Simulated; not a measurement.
# KMgH3: structure types compared, part 3 of 3

Which of 2 starting structures gives the lowest energy for KMgH3? Each is relaxed alike.

DFT PBE, scalar-relativistic, plane waves, PAW. The steps go on from the part before.

### 7 Relaxing cell and atoms (candidate B)

The input, input.yaml:

```yaml
crystal:
  lattice:
    - [-1.9379791388, 1.9379791388, 6.1485475254]
    - [1.9379791388, -1.9379791388, 6.1485475254]
    - [1.9379791388, 1.9379791388, -6.1485475254]
  atoms:
    - { symbol: K, position: [0.1384698107, 0.1384698107, 0.0] }
    - { symbol: Mg, position: [0.4809207458, 0.4809207458, 0.0] }
    - { symbol: H, position: [0.9626845268, 0.4626845268, 0.5] }
    - { symbol: H, position: [0.4626845268, 0.9626845268, 0.5] }
    - { symbol: H, position: [0.63584039, 0.63584039, 0.0] }
basis:
  ecutwfc: 420
kpoints:
  mp_grid: { grid: [8, 8, 8] }
hamiltonian:
  xc: pbe
scf:
  occupations: { method: gaussian, width: 0.02 }
output:
  forces: true
  stress: true
  eigenvalues: true
relax:
  adjacent_minimum: "off"
  f_tol: 0.01
  max_steps: 80
  cell: { stress_tol: 0.05 }
```

The run is started by

```console
$ dft run input.yaml --threads 1 --pin off --max-ram 2560MiB --backend cpu --events-out ev --progress --plain --runs-dir out
```

The log of the run:

```text
Warning: RAYON_NUM_THREADS=1 ignored (pool sized by the plan → 1); use --threads N
basis.fft_grid_basis auto: the FFT boxes are laid along the combinations [[1, 0, 1], [0, 1, 1], [0, 0, 1]] of the cell's own vectors, 3.876, 3.876 and 6.732 Å long. The dense box has 27×27×45 points. Along the cell's own vectors, as sized, it would have 45×45×45, 2.78 times as many. Of the 8 symmetry operations that the crystal satisfies within crystal.symmetry.tolerance (time reversal apart; of a slab, those that keep its plane) the dense box along the cell's own vectors carries 8, and the one as laid loses 6 of those. basis.fft_grid_basis: typed keeps the cell's own vectors: state it where this run's energies or levels are differenced outside the engine with another run's, or held beside a run that keeps those vectors.
Engine: dft, aarch64-unknown-linux-gnu
Pseudopotentials: kind: paw
Pseudopotential: K, paw, valence charge 9, recommended cutoff 420 eV (normal), K.paw
Pseudopotential: Mg, paw, valence charge 10, recommended cutoff 420 eV (normal), Mg.paw
Pseudopotential: H, paw, valence charge 1, recommended cutoff 420 eV (normal), H.paw
Functional definition: PBE
  parameter kappa = 0.804
  parameter beta = 0.06672455060314922
  exchange = pbe_x(kappa = kappa, mu = beta*pi^2/3)
  correlation = pbe_c(beta = beta)
Crystal: 5 atoms, lattice volume = 92.370 Å³
Basis set: ecut = 420 eV, 1873 PW (Γ), FFT grids on a1+a3, a2+a3, a3, exchange–correlation on 54×54×90 points (8 copies of the dense FFT grid, shifted against one another)
Bands: 16, of which v1, the nominal top of the filled ones, is band 11 counted from 1 (10 counted from 0)
Symmetry: 8 space group operations
Space group: I4mm (ITA 107), of the structure as read, at distance tolerance 4.5e-5 Å
k-points: 59 of 512 (time reversal used)
Non-local potential: K, projectors of the file, l = 0: 3, l = 1: 2, l = 2: 2
Non-local potential: Mg, projectors of the file, l = 0: 3, l = 1: 2, l = 2: 1
Non-local potential: H, projectors of the file, l = 0: 2, l = 1: 1
PAW form: soft (Blöchl's): semilocal exchange-correlation on the pseudo side does not see the compensation charge
PAW one-centre angular grid: K, 110 points (default); XC on 64 Gauss nodes
PAW one-centre angular grid: Mg, 110 points (default); XC on 64 Gauss nodes
PAW one-centre angular grid: H, 110 points (default); XC on 64 Gauss nodes
Initial density: superposition of atomic densities (neutral atoms: chi_scale 0, normalization atom), corrected by the library's trained network
Initial wavefunctions: pseudopotential atomic-orbital guess
Functional: x = pbe(κ = 0.804, μ = 0.2195149727645171), c = pbe(β = 0.06672455060314922)
SCF iter   1: F=—  HF=-3509.844266 eV  |F-HF|=—  |Δ(HF+E_count)|=         —  Δρ=2.08e-3  dr2=9.95e-3  ethr=1.77e-3  ⟨swp⟩=7.3  Hψ=5883  notcnv=0
preconditioner: auto → none  [insulator: Δε(μ)=2.742 eV  Ē_g=13.100 eV  σ=0.020 eV  W_gap=1.00  n_scr=12 (ndim 8)  ℏωp=13.4 eV  f_vac=0.202  D(μ)=0.00/eV (n_scr^D=0)  ε∞_Penn≈2.0]
SCF iter   2: F=—  HF=-3509.840109 eV  |F-HF|=—  |Δ(HF+E_count)|=   4.16e-3  Δρ=7.52e-4  dr2=5.55e-4  ethr=4.52e-5  ⟨swp⟩=2.4  Hψ=2096  notcnv=0  defer=59
SCF iter   3: F=—  HF=-3509.840170 eV  |F-HF|=—  |Δ(HF+E_count)|=   6.15e-5  Δρ=2.29e-4  dr2=6.38e-5  ethr=2.52e-6  ⟨swp⟩=2.0  Hψ=1418  notcnv=0  defer=59
SCF iter   4: F=—  HF=-3509.840213 eV  |F-HF|=—  |Δ(HF+E_count)|=   4.23e-5  Δρ=7.67e-5  dr2=5.10e-6  ethr=2.90e-7  ⟨swp⟩=2.0  Hψ=1300  notcnv=0  defer=59
SCF iter   5: F=—  HF=-3509.840221 eV  |F-HF|=—  |Δ(HF+E_count)|=   8.53e-6  Δρ=1.51e-5  dr2=2.75e-7  ethr=2.32e-8  ⟨swp⟩=2.0  Hψ=1237  notcnv=0  defer=59
SCF iter   6: F=-3509.840222 eV  HF=-3509.840222 eV  |F-HF|=2.31e-8  |Δ(HF+E_count)|=   4.18e-7  Δρ=3.24e-6  dr2=8.21e-9  ethr=4.55e-10  ⟨swp⟩=9.5  Hψ=4886  notcnv=0
SCF 1 converged in 6 iterations: F = -3509.840222 eV  dr2 = 8.21e-9
relax step   1: F+E_penalty+E_count = -3509.84022159 eV  Δ(F+E_penalty+E_count) = +0.000e0 eV  max|allowed force component| = 5.812e-3 eV/Å  Δτ_max = 0.0000 Å  P = +0.013 GPa  Ω = 92.370 Å³  (6 SCF iters, dr2 threshold 1.00e-7 eV, accepted)
Crystal: 5 atoms, lattice volume = 92.541 Å³
Initial density: handed on by an earlier stage of this run
Initial wavefunctions: those handed on with the density
iter 1 solved again at ethr=1.73e-7 eV; its pass at ethr=3.10e-3 eV (dr2=3.81e-5 eV) is discarded
SCF iter   1: F=—  HF=-3509.840281 eV  |F-HF|=—  |Δ(HF+E_count)|=         —  Δρ=2.07e-4  dr2=2.94e-5  ethr=1.73e-7  ⟨swp⟩=3.0  Hψ=6633  notcnv=0
preconditioner: auto → none  [insulator: Δε(μ)=2.622 eV  Ē_g=13.121 eV  σ=0.020 eV  W_gap=1.00  n_scr=12 (ndim 8)  ℏωp=13.4 eV  f_vac=0.214  D(μ)=0.00/eV (n_scr^D=0)  ε∞_Penn≈2.0]
SCF iter   2: F=—  HF=-3509.840264 eV  |F-HF|=—  |Δ(HF+E_count)|=   1.79e-5  Δρ=9.05e-5  dr2=4.74e-6  ethr=1.34e-7  ⟨swp⟩=2.0  Hψ=1093  notcnv=0
SCF iter   3: F=—  HF=-3509.840267 eV  |F-HF|=—  |Δ(HF+E_count)|=   3.18e-6  Δρ=2.43e-5  dr2=4.76e-7  ethr=2.15e-8  ⟨swp⟩=2.0  Hψ=1280  notcnv=0
SCF iter   4: F=—  HF=-3509.840267 eV  |F-HF|=—  |Δ(HF+E_count)|=   3.33e-7  Δρ=4.46e-6  dr2=2.18e-8  ethr=2.16e-9  ⟨swp⟩=2.0  Hψ=1297  notcnv=0
SCF iter   5: F=-3509.840267 eV  HF=-3509.840267 eV  |F-HF|=1.26e-9  |Δ(HF+E_count)|=   2.80e-8  Δρ=1.32e-6  dr2=8.60e-10  ethr=6.48e-11  ⟨swp⟩=5.3  Hψ=4200  notcnv=0
SCF 2 converged in 5 iterations: F = -3509.840267 eV  dr2 = 8.60e-10
relax step   2: F+E_penalty+E_count = -3509.84026708 eV  Δ(F+E_penalty+E_count) = -4.549e-5 eV  max|allowed force component| = 7.102e-3 eV/Å  Δτ_max = 0.0032 Å  P = +0.026 GPa  Ω = 92.541 Å³  energy of the carried Pulay correction = -6.452e-5 eV  (5 SCF iters, dr2 threshold 1.42e-8 eV, accepted)
Crystal: 5 atoms, lattice volume = 93.283 Å³
Basis set: ecut = 420 eV, 1889 PW (Γ), FFT grids on a1+a3, a2+a3, a3, exchange–correlation on 54×54×90 points (8 copies of the dense FFT grid, shifted against one another)
iter 1 solved again at ethr=2.93e-6 eV; its pass at ethr=3.10e-3 eV (dr2=6.44e-4 eV) is discarded
SCF iter   1: F=—  HF=-3509.840240 eV  |F-HF|=—  |Δ(HF+E_count)|=         —  Δρ=8.25e-4  dr2=6.19e-4  ethr=2.93e-6  ⟨swp⟩=2.0  Hψ=6790  notcnv=0
preconditioner: auto → none  [insulator: Δε(μ)=2.601 eV  Ē_g=13.118 eV  σ=0.020 eV  W_gap=1.00  n_scr=12 (ndim 8)  ℏωp=13.3 eV  f_vac=0.222  D(μ)=0.00/eV (n_scr^D=0)  ε∞_Penn≈2.0]
SCF iter   2: F=—  HF=-3509.840197 eV  |F-HF|=—  |Δ(HF+E_count)|=   4.25e-5  Δρ=3.22e-4  dr2=6.64e-5  ethr=2.81e-6  ⟨swp⟩=2.0  Hψ=1234  notcnv=0
SCF iter   3: F=—  HF=-3509.840215 eV  |F-HF|=—  |Δ(HF+E_count)|=   1.80e-5  Δρ=1.15e-4  dr2=8.80e-6  ethr=3.02e-7  ⟨swp⟩=2.0  Hψ=1290  notcnv=0
SCF iter   4: F=—  HF=-3509.840222 eV  |F-HF|=—  |Δ(HF+E_count)|=   6.72e-6  Δρ=2.16e-5  dr2=4.35e-7  ethr=4.00e-8  ⟨swp⟩=2.0  Hψ=1294  notcnv=0
SCF iter   5: F=-3509.840222 eV  HF=-3509.840222 eV  |F-HF|=1.48e-8  |Δ(HF+E_count)|=   5.45e-7  Δρ=3.63e-6  dr2=7.66e-9  ethr=6.02e-11  ⟨swp⟩=4.2  Hψ=4102  notcnv=0
SCF 3 converged in 5 iterations: F = -3509.840222 eV  dr2 = 7.66e-9
relax step   3: F+E_penalty+E_count = -3509.84022236 eV  Δ(F+E_penalty+E_count) = +4.471e-5 eV  max|allowed force component| = 1.674e-2 eV/Å  Δτ_max = 0.0128 Å  P = +0.034 GPa  Ω = 93.283 Å³  energy of the carried Pulay correction = -3.443e-4 eV  (5 SCF iters, dr2 threshold 1.32e-8 eV, accepted)
Crystal: 5 atoms, lattice volume = 94.166 Å³
iter 1 solved again at ethr=3.59e-6 eV; its pass at ethr=3.10e-3 eV (dr2=7.90e-4 eV) is discarded
SCF iter   1: F=—  HF=-3509.840058 eV  |F-HF|=—  |Δ(HF+E_count)|=         —  Δρ=9.03e-4  dr2=7.43e-4  ethr=3.59e-6  ⟨swp⟩=2.0  Hψ=6941  notcnv=0
preconditioner: auto → none  [insulator: Δε(μ)=2.588 eV  Ē_g=13.110 eV  σ=0.020 eV  W_gap=1.00  n_scr=12 (ndim 8)  ℏωp=13.3 eV  f_vac=0.229  D(μ)=0.00/eV (n_scr^D=0)  ε∞_Penn≈2.0]
SCF iter   2: F=—  HF=-3509.840025 eV  |F-HF|=—  |Δ(HF+E_count)|=   3.28e-5  Δρ=3.58e-4  dr2=8.37e-5  ethr=3.38e-6  ⟨swp⟩=2.0  Hψ=1359  notcnv=0
SCF iter   3: F=—  HF=-3509.840063 eV  |F-HF|=—  |Δ(HF+E_count)|=   3.75e-5  Δρ=1.32e-4  dr2=1.39e-5  ethr=3.80e-7  ⟨swp⟩=2.0  Hψ=1368  notcnv=0
SCF iter   4: F=—  HF=-3509.840068 eV  |F-HF|=—  |Δ(HF+E_count)|=   5.34e-6  Δρ=2.70e-5  dr2=6.57e-7  ethr=6.30e-8  ⟨swp⟩=2.0  Hψ=1293  notcnv=0
SCF iter   5: F=—  HF=-3509.840069 eV  |F-HF|=—  |Δ(HF+E_count)|=   9.91e-7  Δρ=5.29e-6  dr2=1.76e-8  ethr=7.96e-11  ⟨swp⟩=4.2  Hψ=4294  notcnv=0
SCF iter   6: F=-3509.840069 eV  HF=-3509.840069 eV  |F-HF|=1.62e-9  |Δ(HF+E_count)|=   1.57e-8  Δρ=1.23e-6  dr2=1.04e-9  ethr=7.96e-11  ⟨swp⟩=4.9  Hψ=4053  notcnv=0
SCF 4 converged in 6 iterations: F = -3509.840069 eV  dr2 = 1.04e-9
relax step   4: F+E_penalty+E_count = -3509.84006925 eV  Δ(F+E_penalty+E_count) = +1.531e-4 eV  max|allowed force component| = 1.750e-2 eV/Å  Δτ_max = 0.0177 Å  P = +0.026 GPa  Ω = 94.166 Å³  energy of the carried Pulay correction = -6.738e-4 eV  (6 SCF iters, dr2 threshold 1.75e-8 eV, accepted)
Crystal: 5 atoms, lattice volume = 94.886 Å³
Basis set: ecut = 420 eV, 1897 PW (Γ), FFT grids on a1+a3, a2+a3, a3, exchange–correlation on 54×54×90 points (8 copies of the dense FFT grid, shifted against one another)
iter 1 solved again at ethr=3.52e-6 eV; its pass at ethr=3.10e-3 eV (dr2=7.74e-4 eV) is discarded
SCF iter   1: F=—  HF=-3509.839991 eV  |F-HF|=—  |Δ(HF+E_count)|=         —  Δρ=8.19e-4  dr2=7.20e-4  ethr=3.52e-6  ⟨swp⟩=2.0  Hψ=6687  notcnv=0
preconditioner: auto → none  [insulator: Δε(μ)=2.576 eV  Ē_g=13.098 eV  σ=0.020 eV  W_gap=1.00  n_scr=12 (ndim 8)  ℏωp=13.2 eV  f_vac=0.233  D(μ)=0.00/eV (n_scr^D=0)  ε∞_Penn≈2.0]
SCF iter   2: F=—  HF=-3509.839864 eV  |F-HF|=—  |Δ(HF+E_count)|=   1.26e-4  Δρ=3.04e-4  dr2=6.05e-5  ethr=3.27e-6  ⟨swp⟩=2.1  Hψ=1270  notcnv=0
SCF iter   3: F=—  HF=-3509.839876 eV  |F-HF|=—  |Δ(HF+E_count)|=   1.20e-5  Δρ=1.22e-4  dr2=1.06e-5  ethr=2.75e-7  ⟨swp⟩=2.1  Hψ=1310  notcnv=0
SCF iter   4: F=—  HF=-3509.839881 eV  |F-HF|=—  |Δ(HF+E_count)|=   4.94e-6  Δρ=2.89e-5  dr2=6.35e-7  ethr=4.81e-8  ⟨swp⟩=2.0  Hψ=1283  notcnv=0
SCF iter   5: F=-3509.839882 eV  HF=-3509.839882 eV  |F-HF|=6.09e-9  |Δ(HF+E_count)|=   6.85e-7  Δρ=3.76e-6  dr2=1.28e-8  ethr=8.70e-11  ⟨swp⟩=3.9  Hψ=3987  notcnv=0
SCF 5 converged in 5 iterations: F = -3509.839882 eV  dr2 = 1.28e-8
relax step   5: F+E_penalty+E_count = -3509.83988205 eV  Δ(F+E_penalty+E_count) = +1.872e-4 eV  max|allowed force component| = 4.321e-3 eV/Å  Δτ_max = 0.0140 Å  P = +0.010 GPa  Ω = 94.886 Å³  energy of the carried Pulay correction = -9.406e-4 eV  (5 SCF iters, dr2 threshold 1.91e-8 eV, accepted)
Basis set: ecut = 420 eV, 1897 PW (Γ), FFT grids on a1+a3, a2+a3, a3, exchange–correlation on 54×54×96 points (8 copies of the dense FFT grid, shifted against one another)
Initial wavefunctions: pseudopotential atomic-orbital guess (no wavefunctions were taken with the density)
iter 1 solved again at ethr=3.12e-7 eV; its pass at ethr=3.10e-3 eV (dr2=6.87e-5 eV) is discarded
SCF iter   1: F=—  HF=-3509.839682 eV  |F-HF|=—  |Δ(HF+E_count)|=         —  Δρ=1.44e-4  dr2=8.42e-7  ethr=3.12e-7  ⟨swp⟩=3.0  Hψ=8390  notcnv=0
preconditioner: auto → none  [insulator: Δε(μ)=2.559 eV  Ē_g=13.089 eV  σ=0.020 eV  W_gap=1.00  n_scr=12 (ndim 8)  ℏωp=13.2 eV  f_vac=0.232  D(μ)=0.00/eV (n_scr^D=0)  ε∞_Penn≈2.0]
SCF iter   2: F=—  HF=-3509.840644 eV  |F-HF|=—  |Δ(HF+E_count)|=   9.62e-4  Δρ=7.19e-5  dr2=1.91e-7  ethr=3.83e-9  ⟨swp⟩=2.2  Hψ=1695  notcnv=0
SCF iter   3: F=—  HF=-3509.840982 eV  |F-HF|=—  |Δ(HF+E_count)|=   3.38e-4  Δρ=6.93e-6  dr2=1.13e-8  ethr=8.69e-10  ⟨swp⟩=2.0  Hψ=1300  notcnv=0
SCF iter   4: F=—  HF=-3509.840985 eV  |F-HF|=—  |Δ(HF+E_count)|=   2.65e-6  Δρ=1.67e-6  dr2=9.79e-10  ethr=5.14e-11  ⟨swp⟩=2.0  Hψ=1534  notcnv=0
SCF iter   5: F=—  HF=-3509.840985 eV  |F-HF|=—  |Δ(HF+E_count)|=   1.31e-7  Δρ=3.89e-7  dr2=2.33e-10  ethr=4.45e-12  ⟨swp⟩=2.0  Hψ=1298  notcnv=0
SCF iter   6: F=-3509.840985 eV  HF=-3509.840985 eV  |F-HF|=2.70e-10  |Δ(HF+E_count)|=  4.13e-10  Δρ=1.24e-7  dr2=1.53e-11  ethr=1.00e-12  ⟨swp⟩=3.1  Hψ=3657  notcnv=0
SCF 6 converged in 6 iterations: F = -3509.840985 eV  dr2 = 1.53e-11
relax step   6: F+E_penalty+E_count = -3509.84098500 eV  Δ(F+E_penalty+E_count) = -1.103e-3 eV  max|allowed force component| = 3.999e-3 eV/Å  Δτ_max = 0.0000 Å  P = +0.019 GPa  Ω = 94.886 Å³  stress off target by 2.18e-2 GPa  SCF on the basis re-selected at this cell (its energy is not comparable with the rows above)  (6 SCF iters)
basis re-selected at this cell: Δ(F+E_penalty+E_count) = -1.103e-3 eV, ΔP = +0.009 GPa vs the last step (what re-selecting the basis moved, of the pressure what is left beyond the Pulay correction that the steps carried, after the strain that the cell walked since its last selection, with what the two solves' SCF thresholds leave and, on support functions, any second-order correction that the steps lacked; it is no measure of the basis error at this ecutwfc). The dense FFT grid was sized anew with the basis: this SCF ran on 27×27×48 points, the steps before it on 27×27×45, so part of this shift can come from that change (see relax.cell in the input reference). This SCF's stress stands 2.18e-2 GPa from its target on what of the cell is left free (relax.cell.stress_tol is 5.00e-2 GPa) and its largest allowed force component is 4.00e-3 eV/Å (relax.f_tol is 1.00e-2 eV/Å): within both
SCF converged after 6 iterations
Free energy (F): -3509.840985 eV
Harris-Foulkes:  -3509.840985 eV  (|F-HF|=2.70e-10)
Internal energy: -3509.840985 eV  (E = F + TS)
E sigma→0 (E₀):  -3509.840985 eV
Fermi energy:    2.433526 eV
--- Per-component energies (eV) ---
  E_band       = -523.693603
  E_kinetic    = 370.450586
  E_local      = -2816.388692  (includes V_loc(G=0)·N_el)
  E_nonlocal   = 112.075755
  E_hartree    = 1052.957318
  E_xc         = -191.348374
  E_vxc        = -237.344099  (∫ρ·V_xc dr)
  E_paw        = -1075.533897  (= ΣΔE_a)
  E_vpaw       = -58.398198  (= ΣTr[D̂ρ^β])
  E_aug_tail   = -0.003596  (compensation charges beyond the density's cutoff)
  E_ewald      = -962.050085
  E_smearing   = -0.000000  (= −TS)
  E_closure    = -0.000000  (closes the sum)
  Σ components = -3509.840985   (vs F -3509.840985, Δ=0.00e0)
--- Forces (eV/Å), atoms counted from 1 ---
  atom   1  K      0.00000000    -0.00000000    -0.00189756
  atom   2  Mg     0.00000000    -0.00000000    -0.00241769
  atom   3  H      0.00000000     0.00000000     0.00015768
  atom   4  H     -0.00000000    -0.00000000     0.00015768
  atom   5  H     -0.00000000    -0.00000000     0.00399835
  max |Σ_I F_I| component: 1.55e-6 eV/Å
--- Stress (GPa, compression-positive) ---
        0.018207       0.000000      -0.000000
        0.000000       0.018207       0.000000
       -0.000000      -0.000000       0.021793
  P = ⅓ Tr σ = 0.0194 GPa (0.194 kbar)
--- Band table (eV; the first three rows and the last of 59) ---
  k-point 0: bands = ["-73.3078", "-40.1069", "-40.0365", "-40.0365", "-28.6445", "-12.2230", "-12.0325", "-12.0325", "-3.8246", "-0.7434", "1.1528", "3.7143", "6.9772", "7.2565", "7.2565", "8.2174"]
  k-point 1: bands = ["-73.3078", "-40.1069", "-40.0368", "-40.0368", "-28.6395", "-12.2128", "-12.0741", "-12.0630", "-3.5482", "-0.5628", "0.7313", "3.9062", "6.3282", "6.8907", "7.9455", "8.0355"]
  k-point 2: bands = ["-73.3078", "-40.1068", "-40.0376", "-40.0376", "-28.6276", "-12.1906", "-12.1555", "-12.1359", "-2.7926", "-0.3145", "-0.0413", "4.4784", "5.2946", "6.7829", "6.9370", "8.3589"]
  k-point 58: bands = ["-73.3078", "-40.1069", "-40.0365", "-40.0365", "-28.6445", "-12.2260", "-12.0325", "-12.0325", "-3.7033", "-1.0648", "1.1402", "4.3444", "7.1443", "7.4013", "7.4013", "7.4166"]
--- Relaxed structure (5 steps of the walk, 5 accepted, 1 SCFs on fresh bases) ---
  F+E_penalty+E_count = -3509.84098500 eV   max|allowed force component| = 3.999e-3 eV/Å   (the final SCF, on the basis selected at the relaxed cell)
  cell:  # Å, volume = 94.8860 Å³
    - [-1.9380755671005196, 1.9380755671005196, 6.315395855509684]
    - [1.9380755671005196, -1.9380755671005196, 6.315395855509684]
    - [1.9380755671005196, 1.9380755671005196, -6.315395855509684]
  atoms:
    - { symbol: K, position: [0.1349777631782824, 0.1349777631782824, -4.3798794044319835e-35] }
    - { symbol: Mg, position: [0.4821183855315089, 0.4821183855315089, -4.095555460049567e-34] }
    - { symbol: H, position: [0.96512059580495, 0.4651205958049501, 0.5] }
    - { symbol: H, position: [0.4651205958049501, 0.96512059580495, 0.5] }
    - { symbol: H, position: [0.6332626597803086, 0.6332626597803086, -6.681005457553239e-34] }
```

Wall time 98 s (1 thread of Arm Neoverse N1, shared host); peak memory 0.4 GiB.

The steps of the relaxation:

| step | energy from step 1 (eV/cell) | largest force component (eV/Å) | pressure (GPa) | volume (Å³) |
| --- | --- | --- | --- | --- |
| 1 | 0.0000 | 0.0058 | 0.01 | 92.37 |
| 2 | 0.0000 | 0.0071 | 0.03 | 92.54 |
| 3 | 0.0000 | 0.0167 | 0.03 | 93.28 |
| 4 | 0.0002 | 0.0175 | 0.03 | 94.17 |
| 5 | 0.0003 | 0.0043 | 0.01 | 94.89 |
| 6 | -0.0008 | 0.0040 | 0.02 | 94.89 |

Step 1 is the start. Step 6 repeats the geometry before it on a plane-wave basis chosen anew for that cell, so its energy need not be comparable with the rows above.

Lengths and angles in the start's conventional setting:

|  | before | after | change |
| --- | --- | --- | --- |
| a (Å) | 3.876 | 3.876 | 0.0 % |
| b (Å) | 3.876 | 3.876 | 0.0 % |
| c (Å) | 12.297 | 12.631 | +2.7 % |
| volume (Å³/atom) | 18.47 | 18.98 | +2.7 % |
| shortest distance (Å) | 1.905 | 1.909 | +0.2 % |
| space group (0.01 Å) | I4mm | I4mm | same |

The run keeps the 8 symmetry operations of the start, so it could not have lowered the symmetry.

### 8 Changing settings: symmetry.detect false

The input, input.yaml:

```yaml
crystal:
  lattice:
    - [-1.9380755671, 1.9380755671, 6.3153958555]
    - [1.9380755671, -1.9380755671, 6.3153958555]
    - [1.9380755671, 1.9380755671, -6.3153958555]
  atoms:
    - { symbol: K, position: [0.1349777632, 0.1349777632, 0.0] }
    - { symbol: Mg, position: [0.4821183855, 0.4821183855, 0.0] }
    - { symbol: H, position: [0.9651205958, 0.4651205958, 0.5] }
    - { symbol: H, position: [0.4651205958, 0.9651205958, 0.5] }
    - { symbol: H, position: [0.6332626598, 0.6332626598, 0.0] }
  symmetry: { detect: false }
basis:
  ecutwfc: 420
kpoints:
  mp_grid: { grid: [8, 8, 8] }
hamiltonian:
  xc: pbe
scf:
  occupations: { method: gaussian, width: 0.02 }
output:
  forces: true
  eigenvalues: true
  stress: true
```

The run is started by

```console
$ dft run input.yaml --threads 1 --pin off --max-ram 2560MiB --backend cpu --events-out ev --progress --plain --runs-dir out
```

The log of the run, shortened:

```text
Warning: RAYON_NUM_THREADS=1 ignored (pool sized by the plan → 1); use --threads N
[...]
Pseudopotentials: kind: paw
Pseudopotential: K, paw, valence charge 9, recommended cutoff 420 eV (normal), K.paw
Pseudopotential: Mg, paw, valence charge 10, recommended cutoff 420 eV (normal), Mg.paw
Pseudopotential: H, paw, valence charge 1, recommended cutoff 420 eV (normal), H.paw
Functional definition: PBE
[...]
Crystal: 5 atoms, lattice volume = 94.886 Å³
[...]
  atom   5  H      0.00000012    -0.00000003     0.00400444
[...]
--- Stress (GPa, compression-positive) ---
        0.018190       0.000000      -0.000001
        0.000000       0.018190      -0.000001
       -0.000001      -0.000001       0.022038
  P = ⅓ Tr σ = 0.0195 GPa (0.195 kbar)
--- Band table (eV; the first three rows and the last of 260) ---
  k-point 0: bands = ["-73.3078", "-40.1069", "-40.0364", "-40.0364", "-28.6445", "-12.2230", "-12.0325", "-12.0325", "-3.8246", "-0.7434", "1.1528", "3.7141", "6.9772", "7.2565", "7.2565"]
[...]
```

Wall time 57 s (1 thread of Arm Neoverse N1, shared host); peak memory 0.64 GiB.

```csv
run,ending,energy change,pressure (GPa),gap (eV),force (eV/Å),cycles,time
step 7,converged,0,0.0,2.56,0.00,-,98 s
variant,converged,0.0 meV/atom,0.0,2.56,0.00,6,57 s
```

With the changed use of symmetry the energy agrees within 0.5 meV/atom.

### 9 What came out

This closing draws on all 3 parts.

Formation energies count from the elements, computed with the same settings in runs not shown here.

| candidate | start | space group at the end | atoms | volume (Å³/atom) | energy above the lowest (meV/atom) | gap on the mesh (eV) | formation energy (eV/atom) |
| --- | --- | --- | --- | --- | --- | --- | --- |
| A | structure reported for this formula (Pm-3m, No. 221) | Pm-3m | 5 | 13.04 | 0.0 | 2.45 | -0.260 |
| B | CeGa3Cu type (I4mm, No. 107) | I4mm | 5 | 18.98 | 132.5 | 2.56 | -0.128 |

**Reading.** The lowest is A, in Pm-3m; B follows 133 meV/atom higher. The ranking holds among these candidates alone. With -0.26 eV/atom the lowest lies under the elements, which doesn't yet make it stable against other compounds of them.

The gaps are Kohn-Sham values of a semilocal functional, not quasiparticle or optical gaps. Such gaps usually fall short of the measured ones.
